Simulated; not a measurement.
# C₂₀H₃₀: a spread of methods and bases, part 2 of 2

Gaussian basis; the settings change from run to run.

## Step 5: r2SCAN0/STO-3G

Contents of in.yaml:

```yaml
crystal:
  periodic: [false, false, false]
  atoms:
    - {symbol: C, position_ang: [-1.841189, 2.600092, 1.850176]}
    - {symbol: C, position_ang: [-0.342437, 2.431465, 2.078456]}
    - {symbol: C, position_ang: [0.419397, 3.446610, 1.232436]}
    - {symbol: C, position_ang: [0.103298, 3.206403, -0.240384]}
    - {symbol: C, position_ang: [-1.394247, 3.377154, -0.474635]}
    - {symbol: C, position_ang: [-2.151406, 2.362121, 0.375797]}
    - {symbol: C, position_ang: [-1.725428, 0.948077, -0.016424]}
    - {symbol: C, position_ang: [-0.217299, 0.727159, 0.201138]}
    - {symbol: C, position_ang: [0.217296, -0.727161, -0.201124]}
    - {symbol: C, position_ang: [-0.512185, -1.789609, 0.641259]}
    - {symbol: C, position_ang: [-0.092265, -3.205926, 0.250709]}
    - {symbol: C, position_ang: [1.408005, -3.371990, 0.470781]}
    - {symbol: C, position_ang: [2.154032, -2.357466, -0.389945]}
    - {symbol: C, position_ang: [1.830023, -2.600610, -1.860564]}
    - {symbol: C, position_ang: [0.328707, -2.436619, -2.074623]}
    - {symbol: C, position_ang: [-0.422113, -3.451301, -1.218182]}
    - {symbol: C, position_ang: [-0.094255, -1.022426, -1.679786]}
    - {symbol: C, position_ang: [1.728514, -0.942624, -0.000040]}
    - {symbol: C, position_ang: [0.078373, 1.016460, 1.684229]}
    - {symbol: C, position_ang: [0.525074, 1.790154, -0.629240]}
    - {symbol: H, position_ang: [-2.398276, 1.889413, 2.471125]}
    - {symbol: H, position_ang: [-2.159381, 3.605819, 2.147115]}
    - {symbol: H, position_ang: [-0.111364, 2.587359, 3.137781]}
    - {symbol: H, position_ang: [0.138537, 4.466277, 1.519322]}
    - {symbol: H, position_ang: [1.496873, 3.348094, 1.406593]}
    - {symbol: H, position_ang: [0.656692, 3.922557, -0.857430]}
    - {symbol: H, position_ang: [-1.628406, 3.228444, -1.534852]}
    - {symbol: H, position_ang: [-1.704841, 4.395737, -0.215942]}
    - {symbol: H, position_ang: [-3.228070, 2.467921, 0.204145]}
    - {symbol: H, position_ang: [-2.300930, 0.228265, 0.572848]}
    - {symbol: H, position_ang: [-1.983170, 0.780797, -1.066112]}
    - {symbol: H, position_ang: [-1.594463, -1.693268, 0.514902]}
    - {symbol: H, position_ang: [-0.299609, -1.639288, 1.703556]}
    - {symbol: H, position_ang: [-0.637592, -3.921737, 0.875287]}
    - {symbol: H, position_ang: [1.651960, -3.219605, 1.528264]}
    - {symbol: H, position_ang: [1.718980, -4.390425, 0.211970]}
    - {symbol: H, position_ang: [3.232623, -2.459847, -0.228620]}
    - {symbol: H, position_ang: [2.379221, -1.890282, -2.488898]}
    - {symbol: H, position_ang: [2.147835, -3.606368, -2.157810]}
    - {symbol: H, position_ang: [0.087613, -2.596275, -3.131151]}
    - {symbol: H, position_ang: [-1.501476, -3.356115, -1.382218]}
    - {symbol: H, position_ang: [-0.141375, -4.471124, -1.504629]}
    - {symbol: H, position_ang: [0.422096, -0.305192, -2.324392]}
    - {symbol: H, position_ang: [-1.165514, -0.909133, -1.869100]}
    - {symbol: H, position_ang: [2.294701, -0.225728, -0.601520]}
    - {symbol: H, position_ang: [1.998716, -0.766963, 1.045283]}
    - {symbol: H, position_ang: [-0.450689, 0.301212, 2.320459]}
    - {symbol: H, position_ang: [1.146557, 0.895242, 1.886331]}
    - {symbol: H, position_ang: [1.605189, 1.692435, -0.487486]}
    - {symbol: H, position_ang: [0.327632, 1.641803, -1.694874]}
basis:
  gaussian: {orbitals: STO-3G}
hamiltonian: {xc: {name: r2SCAN0}}
output: {forces: true}
```

The run is started by

```
$ dft run in.yaml --threads 11 --pin off --events-out ev --progress --plain --max-ram 120832MiB --backend cpu
```

Standard output (excerpt; [...] marks lines left out):

```text
Functional definition: r2SCAN0
  name "r2SCAN0"
  cite "Bursch, Neugebauer, Ehlert & Grimme, J. Chem. Phys. 156, 134105 (2022) doi:10.1063/5.0086040"
  cite "Furness, Kaplan, Ning, Perdew & Sun, J. Phys. Chem. Lett. 11, 8208 (2020) doi:10.1021/acs.jpclett.0c02405"
  cite "Furness, Kaplan, Ning, Perdew & Sun, J. Phys. Chem. Lett. 11, 9248 (2020) doi:10.1021/acs.jpclett.0c03077"
  parent r2scan
[...]
1928 factors; integrals over basis functions are off by at most 6.3e-5 eV
[...]
mean field -20970.43001802 eV, -770.6490888941 hartree, gradient 4.0e-6 eV, S^2 0.000000; 0 other end points of the search recorded, 0 dependent functions left out
[...]
reference -20970.43002741 eV, -770.6490892393 hartree; 75, 75 occupied and 55, 55 virtual orbitals, 1928 factors
Total energy: -20970.43002741 eV, -770.6490892393 hartree
[...]
Atom 40 at    -1.501476    -3.356115    -1.382218 Å, force    -0.010814     0.054347     0.016228 eV/Å
Atom 41 at    -0.141375    -4.471124    -1.504629 Å, force     0.062821    -0.003051     0.010528 eV/Å
Atom 42 at     0.422096    -0.305192    -2.324392 Å, force     0.055302     0.002315     0.015990 eV/Å
Atom 43 at    -1.165514    -0.909133    -1.869100 Å, force    -0.029881    -0.029190     0.039701 eV/Å
Atom 44 at     2.294701    -0.225728    -0.601520 Å, force    -0.019374    -0.001053    -0.054323 eV/Å
Atom 45 at     1.998716    -0.766963     1.045283 Å, force    -0.036756    -0.029203     0.033628 eV/Å
Atom 46 at    -0.450689     0.301212     2.320459 Å, force    -0.055340    -0.002708    -0.015889 eV/Å
Atom 47 at     1.146557     0.895242     1.886331 Å, force     0.029566     0.029517    -0.039668 eV/Å
Atom 48 at     1.605189     1.692435    -0.487486 Å, force     0.011724    -0.001968     0.056458 eV/Å
Atom 49 at     0.327632     1.641803    -1.694874 Å, force    -0.056976    -0.005725    -0.007454 eV/Å
Dipole moment:     0.000002     0.000001    -0.000004 e Å
```

Run time: 5.5 s. Hardware: 11 threads of AMD EPYC 7R13, shared host; peak memory 0.8 GiB.

Largest force 0.979 eV/Å, dipole 0.00 D.

## Step 6: B2PLYP/pcseg-2

Set apart from the defaults: charge -1, multiplicity 2, atoms shaken by 0.15 Å, high accuracy.

Contents of in.yaml:

```yaml
crystal:
  periodic: [false, false, false]
  atoms:
    - {symbol: C, position_ang: [-1.791722, 2.528043, 1.845522]}
    - {symbol: C, position_ang: [-0.619866, 2.436286, 1.757305]}
    - {symbol: C, position_ang: [0.633699, 3.312852, 1.224507]}
    - {symbol: C, position_ang: [0.204122, 3.223388, -0.007132]}
    - {symbol: C, position_ang: [-1.505512, 3.633041, -0.637143]}
    - {symbol: C, position_ang: [-2.066661, 2.398122, 0.518264]}
    - {symbol: C, position_ang: [-1.707859, 1.325349, -0.226350]}
    - {symbol: C, position_ang: [-0.057589, 0.651868, 0.017870]}
    - {symbol: C, position_ang: [0.500212, -0.716342, -0.352981]}
    - {symbol: C, position_ang: [-0.402616, -1.889773, 0.617018]}
    - {symbol: C, position_ang: [0.118358, -3.232888, 0.290713]}
    - {symbol: C, position_ang: [1.235228, -3.400702, 0.588021]}
    - {symbol: C, position_ang: [2.205646, -2.389218, -0.735321]}
    - {symbol: C, position_ang: [1.897186, -2.528334, -1.825913]}
    - {symbol: C, position_ang: [0.200273, -2.369457, -2.196366]}
    - {symbol: C, position_ang: [-0.433959, -3.385206, -1.348394]}
    - {symbol: C, position_ang: [-0.074254, -1.153225, -1.987047]}
    - {symbol: C, position_ang: [1.469852, -1.158565, 0.031094]}
    - {symbol: C, position_ang: [0.248669, 0.882846, 1.568583]}
    - {symbol: C, position_ang: [0.568297, 2.080670, -0.970867]}
    - {symbol: H, position_ang: [-2.314784, 1.905608, 2.450917]}
    - {symbol: H, position_ang: [-1.946327, 3.607966, 1.815419]}
    - {symbol: H, position_ang: [-0.011731, 2.143269, 3.132560]}
    - {symbol: H, position_ang: [0.241092, 4.539084, 1.429133]}
    - {symbol: H, position_ang: [1.560776, 3.357611, 1.298571]}
    - {symbol: H, position_ang: [0.685214, 3.881387, -0.839314]}
    - {symbol: H, position_ang: [-1.774176, 3.273217, -1.567925]}
    - {symbol: H, position_ang: [-1.639660, 4.196859, -0.027407]}
    - {symbol: H, position_ang: [-3.348050, 2.448731, 0.323178]}
    - {symbol: H, position_ang: [-2.264311, 0.492932, 0.682435]}
    - {symbol: H, position_ang: [-1.924392, 0.748212, -0.719644]}
    - {symbol: H, position_ang: [-1.521097, -1.527367, 0.621382]}
    - {symbol: H, position_ang: [-0.263646, -1.507783, 1.446338]}
    - {symbol: H, position_ang: [-0.709483, -3.753588, 0.952440]}
    - {symbol: H, position_ang: [1.831451, -3.183973, 1.644471]}
    - {symbol: H, position_ang: [1.826954, -4.433760, 0.340423]}
    - {symbol: H, position_ang: [3.064289, -2.445940, -0.266709]}
    - {symbol: H, position_ang: [2.273536, -1.827631, -2.469553]}
    - {symbol: H, position_ang: [2.244268, -3.519070, -2.083128]}
    - {symbol: H, position_ang: [0.345157, -2.749770, -3.326259]}
    - {symbol: H, position_ang: [-1.086902, -3.307639, -1.291065]}
    - {symbol: H, position_ang: [-0.167401, -4.599472, -1.506301]}
    - {symbol: H, position_ang: [0.566608, -0.409426, -2.237715]}
    - {symbol: H, position_ang: [-1.389860, -1.113095, -1.816149]}
    - {symbol: H, position_ang: [2.357323, -0.226639, -0.929770]}
    - {symbol: H, position_ang: [2.036930, -0.710348, 1.221245]}
    - {symbol: H, position_ang: [-0.524952, 0.415580, 2.195147]}
    - {symbol: H, position_ang: [1.323648, 0.775060, 1.879536]}
    - {symbol: H, position_ang: [1.532820, 1.609606, -0.515475]}
    - {symbol: H, position_ang: [0.473473, 1.577828, -1.649489]}
basis:
  gaussian: {orbitals: pcseg-2}
total_charge: -1
magnetization: {spin_polarized: true, initial_magnetization: 1}
hamiltonian: {xc: {name: B2PLYP}}
accuracy: high
```

The run is started by

```
$ dft run in.yaml --threads 11 --pin off --events-out ev --progress --plain --max-ram 120832MiB --backend cuda --devices 0, --max-vram 75GiB
```

Standard output (excerpt; [...] marks lines left out):

```text
Functional definition: B2PLYP
  name "B2PLYP"
  cite "Grimme, J. Chem. Phys. 124, 034108 (2006) doi:10.1063/1.2148954"
  cite "Becke, Phys. Rev. A 38, 3098 (1988) doi:10.1103/PhysRevA.38.3098"
  cite "Lee, Yang & Parr, Phys. Rev. B 37, 785 (1988) doi:10.1103/PhysRevB.37.785"
[...]
19607 factors; integrals over basis functions are off by at most 4.0e-8 eV
[...]
mean field -21125.52309793 eV, -776.3486544551 hartree, gradient 8.9e-8 eV, S^2 0.756650; 10 other end points of the search recorded, 0 dependent functions left out
20 core orbitals not correlated: weight in the atoms' cores, before any rotation towards them, 1.000 or more for the frozen orbitals, at most 0.000 for the correlated occupied ones
reference -21125.52314203 eV, -776.3486560756 hartree; 56, 55 occupied and 944, 945 virtual orbitals, 19607 factors
second order -122.27420902 eV of doubles, -0.00000000 eV of singles
Total energy: -21158.53717846 eV, -777.5618995368 hartree
```

It took 91 s on 1 × H100 with 11 threads of AMD EPYC 7R13, shared host; peak host memory 52 GiB.

⟨S²⟩ 0.757.

## Step 7: B3LYP/6-31G

Set apart from the defaults: multiplicity 3, restricted open-shell orbitals, atoms shaken by 0.15 Å, a grid of angular degree 47.

Contents of in.yaml:

```yaml
crystal:
  periodic: [false, false, false]
  atoms:
    - {symbol: C, position_ang: [-1.940179, 2.528236, 1.962269]}
    - {symbol: C, position_ang: [-0.226045, 2.439326, 2.048439]}
    - {symbol: C, position_ang: [0.547252, 3.458490, 0.883870]}
    - {symbol: C, position_ang: [0.177931, 3.214178, -0.198071]}
    - {symbol: C, position_ang: [-1.342376, 3.583130, -0.528632]}
    - {symbol: C, position_ang: [-1.918574, 2.189063, 0.412791]}
    - {symbol: C, position_ang: [-1.844578, 0.765501, -0.197068]}
    - {symbol: C, position_ang: [-0.118842, 0.711381, 0.351452]}
    - {symbol: C, position_ang: [0.551057, -0.610409, -0.280060]}
    - {symbol: C, position_ang: [-0.551074, -1.894422, 0.717934]}
    - {symbol: C, position_ang: [-0.021440, -3.132446, 0.538492]}
    - {symbol: C, position_ang: [1.424707, -3.206740, 0.165754]}
    - {symbol: C, position_ang: [2.130890, -2.363179, -0.408380]}
    - {symbol: C, position_ang: [2.022248, -2.552271, -2.021369]}
    - {symbol: C, position_ang: [0.338201, -2.389551, -2.100108]}
    - {symbol: C, position_ang: [-0.653962, -3.273231, -1.418519]}
    - {symbol: C, position_ang: [0.031928, -0.874937, -1.669465]}
    - {symbol: C, position_ang: [1.824202, -1.266452, -0.080248]}
    - {symbol: C, position_ang: [-0.204959, 0.944558, 1.184277]}
    - {symbol: C, position_ang: [0.553086, 1.890325, -0.656335]}
    - {symbol: H, position_ang: [-2.373435, 1.868289, 2.423225]}
    - {symbol: H, position_ang: [-2.340238, 3.774771, 1.867418]}
    - {symbol: H, position_ang: [-0.023457, 2.635020, 3.479656]}
    - {symbol: H, position_ang: [0.032285, 4.542681, 1.737788]}
    - {symbol: H, position_ang: [1.476957, 3.328908, 1.216623]}
    - {symbol: H, position_ang: [0.741778, 4.052744, -0.767080]}
    - {symbol: H, position_ang: [-1.716674, 2.997331, -1.209075]}
    - {symbol: H, position_ang: [-1.549826, 4.214171, -0.093453]}
    - {symbol: H, position_ang: [-3.232835, 2.740829, 0.091218]}
    - {symbol: H, position_ang: [-2.036098, 0.338024, 0.690986]}
    - {symbol: H, position_ang: [-2.034770, 0.881548, -1.057185]}
    - {symbol: H, position_ang: [-1.881052, -1.712174, 0.480191]}
    - {symbol: H, position_ang: [-0.392284, -1.662577, 1.619292]}
    - {symbol: H, position_ang: [-0.632348, -3.939939, 0.649429]}
    - {symbol: H, position_ang: [1.609476, -3.223395, 1.418552]}
    - {symbol: H, position_ang: [1.745315, -4.557088, 0.231631]}
    - {symbol: H, position_ang: [3.275440, -2.651769, -0.276540]}
    - {symbol: H, position_ang: [2.595393, -1.748958, -2.615797]}
    - {symbol: H, position_ang: [2.261374, -3.462503, -1.850877]}
    - {symbol: H, position_ang: [0.068350, -2.268100, -2.913986]}
    - {symbol: H, position_ang: [-1.569198, -3.220820, -1.365779]}
    - {symbol: H, position_ang: [-0.307565, -4.352138, -1.230746]}
    - {symbol: H, position_ang: [0.091952, -0.446628, -2.696914]}
    - {symbol: H, position_ang: [-1.139238, -0.935862, -1.687521]}
    - {symbol: H, position_ang: [2.704805, -0.283803, -0.872073]}
    - {symbol: H, position_ang: [2.108672, -0.943733, 0.978281]}
    - {symbol: H, position_ang: [-0.508446, 0.556787, 2.208863]}
    - {symbol: H, position_ang: [1.290921, 0.891482, 1.755458]}
    - {symbol: H, position_ang: [1.403207, 1.883933, -0.505496]}
    - {symbol: H, position_ang: [0.287002, 1.473817, -1.487558]}
basis:
  gaussian: {orbitals: 6-31G, final_grid: {core_spheres: 20, valence_spheres: 16, degree: 47}}
magnetization: {spin_polarized: false, initial_magnetization: 2}
hamiltonian: {xc: {name: B3LYP}}
output: {forces: true}
```

The run is started by

```
$ dft run in.yaml --threads 11 --pin off --events-out ev --progress --plain --max-ram 120832MiB --backend cpu
```

Standard output (excerpt; [...] marks lines left out):

```text
Functional definition: B3LYP
  name "B3LYP"
  cite "Stephens, Devlin, Chabalowski & Frisch, J. Phys. Chem. 98, 11623 (1994) doi:10.1021/j100096a001"
  cite "Becke, Phys. Rev. A 38, 3098 (1988) doi:10.1103/PhysRevA.38.3098"
  cite "Lee, Yang & Parr, Phys. Rev. B 37, 785 (1988) doi:10.1103/PhysRevB.37.785"
  cite "Vosko, Wilk & Nusair, Can. J. Phys. 58, 1200 (1980) doi:10.1139/p80-159"
[...]
3497 factors; integrals over basis functions are off by at most 2.1e-4 eV
[...]
mean field -21156.70829918 eV, -777.4946894630 hartree, gradient 4.5e-5 eV, S^2 2.000000; 4 other end points of the search recorded, 0 dependent functions left out
[...]
reference -21156.70868439 eV, -777.4947036190 hartree; 76, 74 occupied and 164, 166 virtual orbitals, 3497 factors
Total energy: -21156.70868439 eV, -777.4947036190 hartree
[...]
Atom 40 at    -1.569198    -3.220820    -1.365779 Å, force    -9.792917     1.486662    -0.188445 eV/Å
Atom 41 at    -0.307565    -4.352138    -1.230746 Å, force    -0.690969     1.163727    -1.558601 eV/Å
Atom 42 at     0.091952    -0.446628    -2.696914 Å, force     1.545861     1.621070     1.183780 eV/Å
Atom 43 at    -1.139238    -0.935862    -1.687521 Å, force     1.767723     0.444692     0.599690 eV/Å
Atom 44 at     2.704805    -0.283803    -0.872073 Å, force    -1.589364    -1.900583     1.964508 eV/Å
Atom 45 at     2.108672    -0.943733     0.978281 Å, force     0.123391    -0.435871    -0.759419 eV/Å
Atom 46 at    -0.508446     0.556787     2.208863 Å, force     0.318497    -1.719097    -1.423622 eV/Å
Atom 47 at     1.290921     0.891482     1.755458 Å, force     2.299217    -0.122521     1.098266 eV/Å
Atom 48 at     1.403207     1.883933    -0.505496 Å, force    15.605935    -1.372601     2.270849 eV/Å
Atom 49 at     0.287002     1.473817    -1.487558 Å, force    -1.532975    -1.075986    -5.695788 eV/Å
Dipole moment:    -0.118880    -0.098268    -0.086254 e Å
```

Run time: 38 s. Hardware: 11 threads of AMD EPYC 7R13, shared host; peak memory 2.4 GiB.

Largest force 123.686 eV/Å, dipole 0.85 D.

## Step 8: wB97/6-31G

Set apart from the defaults: charge -1, multiplicity 2, restricted open-shell orbitals, a point charge of 1.00 e beside it, the search for lower states set to off.

Contents of in.yaml:

```yaml
crystal:
  periodic: [false, false, false]
  atoms:
    - {symbol: C, position_ang: [-1.841189, 2.600092, 1.850176]}
    - {symbol: C, position_ang: [-0.342437, 2.431465, 2.078456]}
    - {symbol: C, position_ang: [0.419397, 3.446610, 1.232436]}
    - {symbol: C, position_ang: [0.103298, 3.206403, -0.240384]}
    - {symbol: C, position_ang: [-1.394247, 3.377154, -0.474635]}
    - {symbol: C, position_ang: [-2.151406, 2.362121, 0.375797]}
    - {symbol: C, position_ang: [-1.725428, 0.948077, -0.016424]}
    - {symbol: C, position_ang: [-0.217299, 0.727159, 0.201138]}
    - {symbol: C, position_ang: [0.217296, -0.727161, -0.201124]}
    - {symbol: C, position_ang: [-0.512185, -1.789609, 0.641259]}
    - {symbol: C, position_ang: [-0.092265, -3.205926, 0.250709]}
    - {symbol: C, position_ang: [1.408005, -3.371990, 0.470781]}
    - {symbol: C, position_ang: [2.154032, -2.357466, -0.389945]}
    - {symbol: C, position_ang: [1.830023, -2.600610, -1.860564]}
    - {symbol: C, position_ang: [0.328707, -2.436619, -2.074623]}
    - {symbol: C, position_ang: [-0.422113, -3.451301, -1.218182]}
    - {symbol: C, position_ang: [-0.094255, -1.022426, -1.679786]}
    - {symbol: C, position_ang: [1.728514, -0.942624, -0.000040]}
    - {symbol: C, position_ang: [0.078373, 1.016460, 1.684229]}
    - {symbol: C, position_ang: [0.525074, 1.790154, -0.629240]}
    - {symbol: H, position_ang: [-2.398276, 1.889413, 2.471125]}
    - {symbol: H, position_ang: [-2.159381, 3.605819, 2.147115]}
    - {symbol: H, position_ang: [-0.111364, 2.587359, 3.137781]}
    - {symbol: H, position_ang: [0.138537, 4.466277, 1.519322]}
    - {symbol: H, position_ang: [1.496873, 3.348094, 1.406593]}
    - {symbol: H, position_ang: [0.656692, 3.922557, -0.857430]}
    - {symbol: H, position_ang: [-1.628406, 3.228444, -1.534852]}
    - {symbol: H, position_ang: [-1.704841, 4.395737, -0.215942]}
    - {symbol: H, position_ang: [-3.228070, 2.467921, 0.204145]}
    - {symbol: H, position_ang: [-2.300930, 0.228265, 0.572848]}
    - {symbol: H, position_ang: [-1.983170, 0.780797, -1.066112]}
    - {symbol: H, position_ang: [-1.594463, -1.693268, 0.514902]}
    - {symbol: H, position_ang: [-0.299609, -1.639288, 1.703556]}
    - {symbol: H, position_ang: [-0.637592, -3.921737, 0.875287]}
    - {symbol: H, position_ang: [1.651960, -3.219605, 1.528264]}
    - {symbol: H, position_ang: [1.718980, -4.390425, 0.211970]}
    - {symbol: H, position_ang: [3.232623, -2.459847, -0.228620]}
    - {symbol: H, position_ang: [2.379221, -1.890282, -2.488898]}
    - {symbol: H, position_ang: [2.147835, -3.606368, -2.157810]}
    - {symbol: H, position_ang: [0.087613, -2.596275, -3.131151]}
    - {symbol: H, position_ang: [-1.501476, -3.356115, -1.382218]}
    - {symbol: H, position_ang: [-0.141375, -4.471124, -1.504629]}
    - {symbol: H, position_ang: [0.422096, -0.305192, -2.324392]}
    - {symbol: H, position_ang: [-1.165514, -0.909133, -1.869100]}
    - {symbol: H, position_ang: [2.294701, -0.225728, -0.601520]}
    - {symbol: H, position_ang: [1.998716, -0.766963, 1.045283]}
    - {symbol: H, position_ang: [-0.450689, 0.301212, 2.320459]}
    - {symbol: H, position_ang: [1.146557, 0.895242, 1.886331]}
    - {symbol: H, position_ang: [1.605189, 1.692435, -0.487486]}
    - {symbol: H, position_ang: [0.327632, 1.641803, -1.694874]}
basis:
  gaussian: {orbitals: 6-31G, point_charges: [{charge: 1.00, position_ang: [6.712, 0.167, 0.510]}]}
total_charge: -1
magnetization: {spin_polarized: false, initial_magnetization: 1}
hamiltonian: {xc: {name: wB97}}
scf: {lower_state_search: off}
```

Same command.

Standard output (excerpt; [...] marks lines left out):

```text
Functional definition: wB97
  name "wB97"
  cite "Chai & Head-Gordon, J. Chem. Phys. 128, 084106 (2008) doi:10.1063/1.2834918"
  cite "Becke, J. Chem. Phys. 107, 8554 (1997) doi:10.1063/1.475007"
[...]
  # The coefficients of nought are those of the uniform gas.
[...]
      + integral(e_c_pw_opposite_spin*poly(b97_u_opposite, 1, cos1, cos2, cos3, cos4))
[...]
4500 factors; their error is unknown
1459 factors; integrals over basis functions are off by at most 9.1e-6 eV
[...]
mean field -21222.02398644 eV, -779.8949966972 hartree, gradient 5.5e-6 eV, S^2 0.750000; 0 other end points of the search recorded, 0 dependent functions left out
reference -21222.02397575 eV, -779.8949963042 hartree; 76, 75 occupied and 164, 165 virtual orbitals, 4500 factors
Total energy: -21222.02397575 eV, -779.8949963042 hartree
Checks for a lower state left out: stability, starts, cluster_reference, orbital_swaps, neighbouring_geometries, increment
```

Wall time 12 s (11 threads of AMD EPYC 7R13, shared host); peak memory 1.2 GiB.

## Step 9: The runs in one table

```tsv
level	charge	multiplicity	geometry	functions	energy (eV)	time
HSE06/def2-TZVP	0	1	relaxed	800	-21212.040	23 s
SVWN5/6-31++G**	0	1	relaxed	560	-21036.620	3.4 s
rPW86-PBE/6-31G	1	2	shaken	240	-21235.081	42 s
r2SCAN0/STO-3G	0	1	relaxed	130	-20970.430	5.5 s
B2PLYP/pcseg-2	-1	2	shaken	1020	-21158.537	91 s
B3LYP/6-31G	0	3	shaken	240	-21156.709	38 s
wB97/6-31G	-1	2	relaxed, point charge	240	-21222.024	12 s
```

## Step 10: Outcome

This closing draws on all 2 parts.

| quantity | value |
| --- | --- |
| runs | 7 |
| quickest | SVWN5/6-31++G**, 3.4 s |
| slowest | B2PLYP/pcseg-2, 91 s |
| spread of total energies, same state and geometry | 241.6 eV |
| dipole, same state and geometry | 0.00 to 0.00 D |

**Reading.** Run time spans a factor of 26, from SVWN5/6-31++G** to B2PLYP/pcseg-2. The jobs differ in tasks and options as well as level. Total energies at one charge and spin differ by 242 eV between levels, so only differences within one level mean anything. At the PBE0-D4/def2-TZVP geometry and in the same state, runs without warnings or point charges leave forces up to 0.98 eV/Å (r2SCAN0/STO-3G).
